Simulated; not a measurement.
# RbFeF3: varying the input

The task: vary one input for RbFeF3 at random, run each variation, and where one fails, undo its changes one group at a time.

Computed with an electronic-structure code (DFT PBE, scalar-relativistic, plane waves, PAW for the reference; the trials change it, as their inputs show, unless a step's input says otherwise).

**1. The starting structure**

It takes space group Pm-3m (No. 221, cubic). Conventional cell: a = 4.221 Å, b = 4.221 Å, c = 4.221 Å, α = 90.00°, β = 90.00°, γ = 90.00°. Rb (site symmetry m-3m) has 12 F at 2.98 Å as nearest neighbours. Around Fe (site symmetry m-3m) lie 6 F at 2.11 Å. F (site symmetry 4/mmm) has 2 Fe at 2.11 Å and 4 Rb at 2.98 Å as nearest neighbours.

Coordinates:

```
CELL_PARAMETERS angstrom
4.22070 0.00000 0.00000
0.00000 4.22070 0.00000
0.00000 0.00000 4.22070
ATOMIC_POSITIONS crystal
Rb 0.00000 0.00000 0.00000
Fe 0.50000 0.50000 0.50000
F 0.00000 0.50000 0.50000
F 0.50000 0.00000 0.50000
F 0.50000 0.50000 0.00000
```

Source of the structure: the Materials Project (structure only). It is taken as it stands there.

**2. The reference input**

The input, input.yaml:

```yaml
crystal:
  lattice:
    - [4.220695, 0.0, 0.0]
    - [0.0, 4.220695, 0.0]
    - [0.0, 0.0, 4.220695]
  atoms:
    - { symbol: Rb, position: [0.0, 0.0, 0.0] }
    - { symbol: Fe, position: [0.5, 0.5, 0.5], spin: 4.0 }
    - { symbol: F, position: [0.0, 0.5, 0.5] }
    - { symbol: F, position: [0.5, 0.0, 0.5] }
    - { symbol: F, position: [0.5, 0.5, 0.0] }
basis:
  ecutwfc: 420
kpoints:
  mp_grid: { grid: [4, 4, 4] }
hamiltonian:
  xc: pbe
scf:
  occupations: { method: gaussian, width: 0.1 }
  lower_state_search: "off"
output:
  forces: true
  stress: true
  eigenvalues: true
  populations: true
magnetization:
  spin_polarized: true
```

It was run beforehand and gave: -2035.1902 eV/atom at zero smearing, pressure -0.21 GPa, largest force 0.000 eV/Å, no gap on the mesh, site moments Fe +3.44, F +0.08 (×3) μB, in 14 SCF cycles and 11 s.

The inputs are trials, many of them unsound on purpose. Their numbers show the effect of the settings and aren't properties of the material. Energies are extrapolated to zero smearing. Many trials also carry a cap on SCF cycles, which stays when other changes are undone.

**3. Trial 1**

Edit input.yaml of step 2 so:

```diff
@@ -7,3 +7,3 @@
     - { symbol: Rb, position: [0.0, 0.0, 0.0] }
-    - { symbol: Fe, position: [0.5, 0.5, 0.5], spin: 4.0 }
+    - { symbol: Fe, position: [0.5, 0.5, 0.5], spin: 3.79 }
     - { symbol: F, position: [0.0, 0.5, 0.5] }
@@ -14,5 +14,6 @@
 kpoints:
-  mp_grid: { grid: [4, 4, 4] }
+  mp_grid: { grid: [2, 2, 2] }
 hamiltonian:
   xc: pbe
+  dispersion: d3bj
 scf:
```

The run is started by

```
> dft run input.yaml --threads 1 --pin off --max-ram 1331MiB --backend cpu --events-out ev --progress --plain --runs-dir out
```

Output, shortened:

```text
Warning: RAYON_NUM_THREADS=1 ignored (pool sized by the plan → 1); use --threads N
[...]
Pseudopotentials: kind: paw
Pseudopotential: Rb, paw, valence charge 9, recommended cutoff 420 eV (normal), Rb.paw
Pseudopotential: Fe, paw, valence charge 16, recommended cutoff 420 eV (normal), Fe.paw
Pseudopotential: F, paw, valence charge 7, recommended cutoff 420 eV (normal), F.paw
Functional definition: PBE
[...]
Crystal: 5 atoms, lattice volume = 75.189 Å³
Basis set: ecut = 420 eV, 1419 PW (Γ), exchange–correlation on 60×60×60 points (8 copies of the dense FFT grid, shifted against one another)
Bands: 30, of which v1, the nominal top of the filled ones, is band 23 counted from 1 (22 counted from 0)
Symmetry: 48 space group operations
Space group: Pm-3m (ITA 221), of the structure as read, at distance tolerance 4.2e-5 Å
Magnetic group: BNS 221.92 (UNI 1594), of the structure as read, at distance tolerance 4.2e-5 Å
k-points: 4 of 8
[...]
Starting moments: Σ|m| = 3.79 μB on 1 of 5 sites
[...]
SCF iter   1: F=—  HF=-10196.938172 eV  |F-HF|=—  |Δ(HF+E_count)|=         —  Δρ=4.13e-1 (↑1.71e-1 ↓4.13e-1)  dr2=2.20e2  dr2_m=1.60e1  M=0.428 μB ∫|m|=0.533 μB  β_m=0.30  ethr=3.10e-3  ⟨swp⟩=6.8  Hψ=1038  notcnv=0
[...]
spin=Collinear: Kerker preconditioning applied to the charge; magnetization (m = ρ↑ − ρ↓) channel mixes plain (no charge-response kernel on spin).
[...]
SCF converged after 12 iterations
Magnetization: 4.0000 μB (25.0000 up, 21.0000 down)
Absolute magnetization: 4.0264 μB (∫|ρ↑−ρ↓|, with the PAW one-centre terms)
Spin contamination: 0.0070 ħ² per cell (⟨S²⟩ above its minimum at these occupations)
Per-site moments (μB) at R_I (Å): [(-0.0014442994219033911, 1.2310988480258143), (3.45185217170517, 0.8705183437500001), (0.0849311588252062, 0.8705183437500001), (0.08493115882520703, 0.8705183437500001), (0.0849311588252064, 0.8705183437500001)]
Free energy (F): -10176.663500 eV
[...]
E sigma→0 (E₀):  -10176.650250 eV
Entropy (-TS):   -0.026501 eV (-5.300 meV/atom)
Fermi energy:    7.934932 eV
[...]
--- Forces (eV/Å), atoms counted from 1 ---
  atom   1  Rb     0.00000000     0.00000000    -0.00000000
  atom   2  Fe     0.00000000     0.00000000     0.00000000
  atom   3  F      0.00000000     0.00000000     0.00000000
  atom   4  F     -0.00000000     0.00000000     0.00000000
  atom   5  F     -0.00000000     0.00000000     0.00000000
[...]
--- Stress (GPa, compression-positive) ---
       -1.753554       0.000000       0.000000
        0.000000      -1.753554       0.000000
        0.000000       0.000000      -1.753554
  P = ⅓ Tr σ = -1.7536 GPa (-17.536 kbar)
--- Band table (eV; the first three rows and the last of 8) ---
[...]
--- Löwdin populations: 5 sites ---
  site symbol       q [e]    m [muB]
     0     Rb      8.1516     0.0000
     1     Fe     14.6875     3.6889
     2      F      7.6651     0.1031
     3      F      7.6651     0.1031
     4      F      7.6651     0.1031
  spilling = 0.003599 (of n_electrons = 46.000000)
```

It took 5.8 s on 1 thread of an x86-64 CPU, shared host; peak memory 0.34 GiB.

The run converges in 12 SCF iterations on 4 irreducible k-points: pressure -1.75 GPa, no gap on the mesh, cell moment 4.00 μB.

**4. Trial 2**

The input, input.yaml:

```yaml
crystal:
  lattice:
    - [4.220695, 0.0, 0.0]
    - [0.0, 4.220695, 0.0]
    - [0.0, 0.0, 4.220695]
  atoms:
    - { symbol: Rb, position: [0.426, 0.327, 0.599] }
    - { symbol: Fe, position: [0.926, 0.827, 1.099], spin: 3.79 }
    - { symbol: F, position: [0.426, 0.827, 1.099] }
    - { symbol: F, position: [0.926, 0.327, 1.099] }
    - { symbol: F, position: [0.926, 0.827, 0.599] }
basis:
  ecutwfc: 360
kpoints:
  mp_grid: { kspacing: 0.52 }
hamiltonian:
  xc: pbe
scf:
  occupations: { method: gaussian, width: 0.1 }
  lower_state_search: "off"
output:
  forces: true
  stress: true
  eigenvalues: true
  populations: true
magnetization:
  spin_polarized: true
```

The run is started by

```
> dft run input.yaml --threads 1 --pin off --max-ram 1331MiB --backend cpu --events-out ev --progress --plain --runs-dir out
```

Output:

```text
Warning: basis.ecutwfc = 360 eV is below the records' recommended 420 eV, and the density's cutoff is lower with it unless basis.ecutrho_ratio is high enough to keep the records' density cutoff: compare with a run at a higher cutoff
Warning: RAYON_NUM_THREADS=1 ignored (pool sized by the plan → 1); use --threads N
Engine: dft, x86_64-unknown-linux-gnu
Pseudopotentials: kind: paw
Pseudopotential: Rb, paw, valence charge 9, recommended cutoff 420 eV (normal), Rb.paw
Pseudopotential: Fe, paw, valence charge 16, recommended cutoff 420 eV (normal), Fe.paw
Pseudopotential: F, paw, valence charge 7, recommended cutoff 420 eV (normal), F.paw
Functional definition: PBE
  parameter kappa = 0.804
  parameter beta = 0.06672455060314922
  exchange = pbe_x(kappa = kappa, mu = beta*pi^2/3)
  correlation = pbe_c(beta = beta)
Crystal: 5 atoms, lattice volume = 75.189 Å³
Basis set: ecut = 360 eV, 1189 PW (Γ), exchange–correlation on 54×54×54 points (8 copies of the dense FFT grid, shifted against one another)
Bands: 30, of which v1, the nominal top of the filled ones, is band 23 counted from 1 (22 counted from 0)
Symmetry: 48 space group operations
Space group: Pm-3m (ITA 221), of the structure as read, at distance tolerance 4.2e-5 Å
Magnetic group: BNS 221.92 (UNI 1594), of the structure as read, at distance tolerance 4.2e-5 Å
k-points: 4 of 27
Non-local potential: Rb, projectors of the file, l = 0: 3, l = 1: 2, l = 2: 2
Non-local potential: Fe, projectors of the file, l = 0: 3, l = 1: 2, l = 2: 3, l = 3: 1
Non-local potential: F, projectors of the file, l = 0: 2, l = 1: 2, l = 2: 1
PAW form: soft (Blöchl's): semilocal exchange-correlation on the pseudo side does not see the compensation charge
PAW one-centre angular grid: Rb, 110 points (default); XC on 64 Gauss nodes
PAW one-centre angular grid: Fe, 590 points (default); XC on 64 Gauss nodes
PAW one-centre angular grid: F, 110 points (default); XC on 64 Gauss nodes
Initial density: superposition of atomic densities (chi_scale 0.1, normalization cell, long waves kept (reshape's long-wave potential 0.00 eV rms))
Starting moments: Σ|m| = 3.79 μB on 1 of 5 sites
Initial wavefunctions: pseudopotential atomic-orbital guess
Functional: x = pbe(κ = 0.804, μ = 0.2195149727645171), c = pbe(β = 0.06672455060314922)
SCF iter   1: F=—  HF=-10195.828759 eV  |F-HF|=—  |Δ(HF+E_count)|=         —  Δρ=4.08e-1 (↑1.73e-1 ↓4.08e-1)  dr2=2.18e2  dr2_m=1.52e1  M=0.399 μB ∫|m|=0.438 μB  β_m=0.30  ethr=3.10e-3  ⟨swp⟩=6.1  Hψ=1049  notcnv=0
preconditioner: auto → Kerker (q_TF=auto, 2.514 Å⁻¹)  [metal: Δε(μ)=0.073 eV  Ē_g=13.176 eV  σ=0.100 eV  W_gap=0.39  n_scr=18 (ndim 8)  ℏωp=25.7 eV  f_vac=0.006  D(μ)=9.01/eV (n_scr^D=122)]
spin=Collinear: Kerker preconditioning applied to the charge; magnetization (m = ρ↑ − ρ↓) channel mixes plain (no charge-response kernel on spin).
SCF iter   2: F=—  HF=-10178.588502 eV  |F-HF|=—  |Δ(HF+E_count)|=    1.72e1  Δρ=8.61e-2 (↑7.56e-2 ↓8.61e-2)  dr2=1.06e1  dr2_m=1.64e-1  M=4.116 μB ∫|m|=4.120 μB  β_m=0.30  ethr=3.10e-3  ⟨swp⟩=4.0  Hψ=778  notcnv=0  defer=10
SCF iter   3: F=—  HF=-10176.165015 eV  |F-HF|=—  |Δ(HF+E_count)|=    2.42e0  Δρ=4.60e-2 (↑3.14e-2 ↓4.60e-2)  dr2=2.53e0  dr2_m=1.45e-1  M=4.067 μB ∫|m|=4.068 μB  β_m=0.30  ethr=3.10e-3  ⟨swp⟩=3.0  Hψ=545  notcnv=0  defer=11
Mixer restart at iter 3: flushing history
spin-set hold released at iteration 3 (the charge has settled, or the pull on large starting moments outlasts its swing): the magnetisation degrees of freedom join the quasi-Newton model from the next iteration; the mixer history was flushed
SCF iter   4: F=—  HF=-10175.791389 eV  |F-HF|=—  |Δ(HF+E_count)|=   3.74e-1  Δρ=2.41e-2 (↑1.55e-2 ↓2.41e-2)  dr2=8.32e-1  dr2_m=8.91e-2  M=4.000 μB ∫|m|=4.005 μB  β_m=0.43  ethr=3.10e-3  ⟨swp⟩=2.5  Hψ=505  notcnv=0  defer=12
SCF iter   5: F=—  HF=-10175.786424 eV  |F-HF|=—  |Δ(HF+E_count)|=   4.96e-3  Δρ=1.06e-2 (↑7.88e-3 ↓1.06e-2)  dr2=3.03e-1  dr2_m=2.27e-2  M=4.000 μB ∫|m|=4.009 μB  β_m=0.70  ethr=1.81e-3  ⟨swp⟩=2.5  Hψ=375  notcnv=0  defer=13
SCF iter   6: F=—  HF=-10175.735930 eV  |F-HF|=—  |Δ(HF+E_count)|=   5.05e-2  Δρ=2.88e-3 (↑2.88e-3 ↓2.83e-3)  dr2=3.97e-2  dr2_m=8.64e-4  M=4.000 μB ∫|m|=4.016 μB  β_m=0.85  ethr=6.60e-4  ⟨swp⟩=3.0  Hψ=442  notcnv=0  defer=13
SCF iter   7: F=—  HF=-10175.731931 eV  |F-HF|=—  |Δ(HF+E_count)|=   4.00e-3  Δρ=1.26e-3 (↑1.26e-3 ↓1.13e-3)  dr2=8.16e-3  dr2_m=3.65e-5  M=4.000 μB ∫|m|=4.015 μB  β_m=0.92  ethr=8.63e-5  ⟨swp⟩=2.2  Hψ=365  notcnv=0  defer=13
SCF iter   8: F=—  HF=-10175.729249 eV  |F-HF|=—  |Δ(HF+E_count)|=   2.68e-3  Δρ=6.20e-4 (↑6.20e-4 ↓4.55e-4)  dr2=7.33e-4  dr2_m=4.05e-5  M=4.000 μB ∫|m|=4.015 μB  β_m=0.90  ethr=1.77e-5  ⟨swp⟩=2.0  Hψ=344  notcnv=0  defer=13
SCF iter   9: F=—  HF=-10175.729245 eV  |F-HF|=—  |Δ(HF+E_count)|=   4.11e-6  Δρ=3.41e-4 (↑2.68e-4 ↓3.41e-4)  dr2=2.13e-4  dr2_m=1.57e-6  M=4.000 μB ∫|m|=4.015 μB  β_m=0.89  ethr=1.59e-6  ⟨swp⟩=2.1  Hψ=369  notcnv=0  defer=13
SCF iter  10: F=—  HF=-10175.729286 eV  |F-HF|=—  |Δ(HF+E_count)|=   4.10e-5  Δρ=1.14e-4 (↑9.74e-5 ↓1.14e-4)  dr2=4.85e-5  dr2_m=1.78e-7  M=4.000 μB ∫|m|=4.015 μB  β_m=0.95  ethr=4.62e-7  ⟨swp⟩=2.4  Hψ=388  notcnv=0  defer=13
SCF iter  11: F=—  HF=-10175.729314 eV  |F-HF|=—  |Δ(HF+E_count)|=   2.77e-5  Δρ=3.50e-5 (↑3.50e-5 ↓2.86e-5)  dr2=2.55e-6  dr2_m=2.89e-7  M=4.000 μB ∫|m|=4.015 μB  β_m=0.97  ethr=1.05e-7  ⟨swp⟩=2.2  Hψ=369  notcnv=0  defer=13
iter 12 met the thresholds in force, and the SCF goes on: an eigenvalue changes by 0.52 meV, over its tolerance of 0.50 meV (output.eigenvalues, Limitations)
SCF iter  12: F=-10175.729318 eV  HF=-10175.729318 eV  |F-HF|=2.07e-7  |Δ(HF+E_count)|=   3.77e-6  Δρ=5.59e-6 (↑5.47e-6 ↓5.59e-6)  dr2=6.63e-8  dr2_m=2.40e-9  M=4.000 μB ∫|m|=4.015 μB  β_m=0.99  ethr=2.17e-10  ⟨swp⟩=10.5  Hψ=1352  notcnv=0
iter 13 met the thresholds in force, and the SCF goes on: an eigenvalue changes by 0.55 meV, over its tolerance of 0.50 meV (output.eigenvalues, Limitations)
SCF iter  13: F=-10175.729318 eV  HF=-10175.729318 eV  |F-HF|=6.27e-9  |Δ(HF+E_count)|=   2.21e-7  Δρ=2.70e-6 (↑2.52e-6 ↓2.70e-6)  dr2=1.37e-8  dr2_m=1.74e-10  M=4.000 μB ∫|m|=4.015 μB  β_m=1.00  ethr=1.44e-10  ⟨swp⟩=2.4  Hψ=773  notcnv=0
Mixer restart at iter 13: flushing history
SCF iter  14: F=-10175.729318 eV  HF=-10175.729318 eV  |F-HF|=7.01e-8  |Δ(HF+E_count)|=   3.53e-8  Δρ=5.73e-6 (↑5.73e-6 ↓5.65e-6)  dr2=6.70e-8  dr2_m=4.99e-10  M=4.000 μB ∫|m|=4.015 μB  ethr=2.99e-11  ⟨swp⟩=2.6  Hψ=816  notcnv=0
SCF 1 converged in 14 iterations: F = -10175.729318 eV  dr2 = 6.70e-8
SCF converged after 14 iterations
an eigenvalue changed by more than its tolerance at an iteration that met the thresholds in force, so the SCF went on 2 times, its first undamped step at iteration 13: the last check found none over its tolerance
Magnetization: 4.0000 μB (25.0000 up, 21.0000 down)
Absolute magnetization: 4.0152 μB (∫|ρ↑−ρ↓|, with the PAW one-centre terms)
Spin contamination: 0.0066 ħ² per cell (⟨S²⟩ above its minimum at these occupations)
Per-site moments (μB) at R_I (Å): [(-0.0010423547134184627, 1.231098848025814), (3.4455696770716195, 0.8705183437499999), (0.08296962913196529, 0.8705183437500001), (0.08296962913196564, 0.8705183437499999), (0.0829696291319664, 0.8705183437500001)]
Free energy (F): -10175.729318 eV
Harris-Foulkes:  -10175.729318 eV  (|F-HF|=7.01e-8)
Internal energy: -10175.691503 eV  (E = F + TS)
E sigma→0 (E₀):  -10175.710410 eV
Entropy (-TS):   -0.037816 eV (-7.563 meV/atom)
Fermi energy:    7.933773 eV
--- Per-component energies (eV) ---
  E_band       = -523.317711
  E_kinetic    = 1154.453202
  E_local      = -5560.718071  (includes V_loc(G=0)·N_el)
  E_nonlocal   = 625.552579
  E_hartree    = 2196.089285
  E_xc         = -484.988730
  E_vxc        = -591.479411  (∫ρ·V_xc dr)
  E_paw        = -4591.843393  (= ΣΔE_a)
  E_vpaw       = -543.325778  (= ΣTr[D̂ρ^β])
  E_aug_tail   = 0.012950  (compensation charges beyond the density's cutoff)
  E_ewald      = -3514.249323
  E_smearing   = -0.037816  (= −TS)
  E_closure    = 0.000000  (closes the sum)
  Σ components = -10175.729318   (vs F -10175.729318, Δ=0.00e0)
--- Forces (eV/Å), atoms counted from 1 ---
  atom   1  Rb     0.00000000    -0.00000000     0.00000000
  atom   2  Fe     0.00000000     0.00000000     0.00000000
  atom   3  F     -0.00000000    -0.00000000     0.00000000
  atom   4  F     -0.00000000     0.00000000     0.00000000
  atom   5  F     -0.00000000    -0.00000000     0.00000000
  max |Σ_I F_I| component: 3.87e-22 eV/Å
--- Stress (GPa, compression-positive) ---
       -0.037015      -0.000000       0.000000
       -0.000000      -0.037015       0.000000
        0.000000       0.000000      -0.037015
  P = ⅓ Tr σ = -0.0370 GPa (-0.370 kbar)
--- Band table (eV; the first three rows and the last of 8) ---
  k-point 0 ↑: bands = ["-82.0504", "-48.1163", "-48.1163", "-48.1163", "-19.0161", "-16.6234", "-16.2770", "-16.2770", "-3.1204", "-3.1204", "-3.1204", "1.0748", "1.0748", "1.0748", "2.5794", "2.5794", "2.5794", "2.8400", "2.8400", "2.8400", "4.3890", "4.3890", "4.3890", "4.5434", "4.5434", "9.1999", "12.9894", "12.9894", "15.3065", "15.8602"]
  k-point 1 ↑: bands = ["-82.0503", "-48.1169", "-48.1163", "-48.1163", "-18.9729", "-16.5912", "-16.3162", "-16.2732", "-3.1300", "-3.0455", "-3.0455", "0.3768", "1.0826", "1.0826", "2.1368", "2.2504", "2.2504", "2.4507", "2.6495", "2.6495", "4.3980", "4.5460", "4.8273", "4.8273", "5.4003", "10.8872", "13.3841", "13.6750", "15.5863", "15.5863"]
  k-point 2 ↑: bands = ["-82.0503", "-48.1168", "-48.1168", "-48.1162", "-18.9429", "-16.5132", "-16.3372", "-16.3046", "-3.2156", "-3.1417", "-2.9751", "0.0792", "0.6328", "1.1998", "1.3437", "2.0656", "2.2250", "2.3902", "2.5418", "2.9101", "4.8209", "4.8351", "4.8989", "5.0350", "6.1495", "11.9405", "13.8477", "14.7494", "15.0627", "15.8222"]
  k-point 3 ↓: bands = ["-77.8730", "-44.0314", "-44.0313", "-44.0313", "-18.9242", "-16.2877", "-16.1765", "-16.1765", "-3.2908", "-3.2908", "-3.1670", "0.1599", "1.4201", "1.4201", "1.7979", "2.0809", "2.0809", "2.9803", "2.9803", "3.0643", "8.1518", "8.1655", "8.1655", "9.7682", "9.7682", "12.8350", "13.9544", "13.9544", "15.9626", "15.9781"]
--- Löwdin populations: 5 sites ---
  site symbol       q [e]    m [muB]
     0     Rb      8.1703     0.0014
     1     Fe     14.6711     3.6849
     2      F      7.6673     0.1025
     3      F      7.6673     0.1025
     4      F      7.6673     0.1025
  spilling = 0.003407 (of n_electrons = 46.000000)
```

Wall time 5.9 s (1 thread of an x86-64 CPU, shared host); peak memory 0.32 GiB.

The run converges in 14 SCF iterations on 4 irreducible k-points: energy 48.1 meV per atom above the reference, pressure -0.04 GPa, no gap on the mesh, cell moment 4.00 μB. It warns that the cutoff lies under the recommended one.

**5. Trial 3**

The input, input.yaml:

```yaml
crystal:
  lattice:
    - [4.220695, 0.0, 0.0]
    - [0.0, 4.220695, 0.0]
    - [0.0, 0.0, 4.220695]
  atoms:
    - { symbol: Rb, position: [0.0, 0.0, 0.0] }
    - { symbol: Fe, position: [0.5, 0.5, 0.5], spin: 3.79 }
    - { symbol: F, position: [0.0, 0.5, 0.5] }
    - { symbol: F, position: [0.5, 0.0, 0.5] }
    - { symbol: F, position: [0.5, 0.5, 0.0] }
total_charge: -0.5
basis:
  ecutwfc: 260
kpoints:
  mp_grid: { grid: [1, 4, 2] }
hamiltonian:
  xc: pbe
  hubbard: { sites: [{ species: Fe, l: d, u_eff: 0.55 }] }
scf:
  occupations: { method: gaussian, width: 0.1 }
  lower_state_search: "off"
  max_iter: 80
  convergence: { dr2_threshold: "1e-8 eV" }
output:
  forces: true
  stress: false
  eigenvalues: true
  populations: true
magnetization:
  spin_polarized: true
```

The run is started by

```
> dft run input.yaml --threads 1 --pin off --max-ram 1331MiB --backend cpu --events-out ev --progress --plain --runs-dir out
```

Output, shortened:

```text
Warning: basis.ecutwfc = 260 eV is below the records' recommended 420 eV, and the density's cutoff is lower with it unless basis.ecutrho_ratio is high enough to keep the records' density cutoff: compare with a run at a higher cutoff
Warning: crystal.symmetry: narrowed to the stabiliser of the k-point mesh — unitary ops 48 → 8; excluded 40 operations that carry a point of the 1×4×2 mesh (shift [0, 0, 0]) off the mesh (the run samples exactly the mesh kpoints.mp_grid names, as under crystal.symmetry.detect: false, and [...]
Warning: RAYON_NUM_THREADS=1 ignored (pool sized by the plan → 1); use --threads N
Rb: projections on atomic orbitals take those of the free atom [Ar 3d10] 4s2 4p6 5s1, of charge +0.00 (hamiltonian.pseudopotentials.projection_atoms); the dataset's partial waves leave at most 2.5e-6 of an orbital's norm unspanned inside its sphere
Fe: projections on atomic orbitals take those of the free atom [Ne] 3s2 3p6 3d6 4s2, of charge +0.00 (hamiltonian.pseudopotentials.projection_atoms); the dataset's partial waves leave at most 1.1e-6 of an orbital's norm unspanned inside its sphere
[...]
SCF converged after 15 iterations
Magnetization: 3.5001 μB (25.0000 up, 21.5000 down)
Absolute magnetization: 3.5395 μB (∫|ρ↑−ρ↓|, with the PAW one-centre terms)
Spin contamination: 0.0067 ħ² per cell (⟨S²⟩ above its minimum at these occupations)
Per-site moments (μB) at R_I (Å): [(-0.0006855218577108113, 1.2310988480258143), (3.0878168195563096, 0.8705183437500001), (0.010509380217400359, 0.8705183437500001), (0.03994913840727354, 0.8705183437500001), (0.05958288428319388, 0.8705183437500001)]
Free energy (F): -10163.296046 eV
[...]
E sigma→0 (E₀):  -10163.295155 eV
Entropy (-TS):   -0.001782 eV (-0.356 meV/atom)
Fermi energy:    9.039590 eV
[...]
--- Forces (eV/Å), atoms counted from 1 ---
  atom   1  Rb     0.00000000     0.00000000     0.00000000
  atom   2  Fe    -0.00000000     0.00000000     0.00000000
  atom   3  F      0.00000000     0.00000000     0.00000000
  atom   4  F     -0.00000000     0.00000000     0.00000000
  atom   5  F      0.00000000     0.00000000     0.00000000
[...]
--- Band table (eV; the first three rows and the last of 12) ---
[...]
Occupation matrices written to <dir>
--- Löwdin populations: 5 sites ---
  site symbol       q [e]    m [muB]
     0     Rb      8.2268     0.0021
     1     Fe     14.9386     3.3533
     2      F      7.7890     0.0171
     3      F      7.7013     0.0543
     4      F      7.6906     0.0719
  spilling = 0.003305 (of n_electrons = 46.500000)
```

It took 7.8 s on 1 thread of an x86-64 CPU, shared host; peak memory 0.33 GiB.

The run converges in 15 SCF iterations on 6 irreducible k-points: no gap on the mesh, cell moment 3.50 μB. It warns that the cutoff lies under the recommended one; that the count of filled bands differs between k-points; that the mesh lowers the symmetry. Under a U the state reached may not be the lowest.

(Continued in part 2 of 2.)
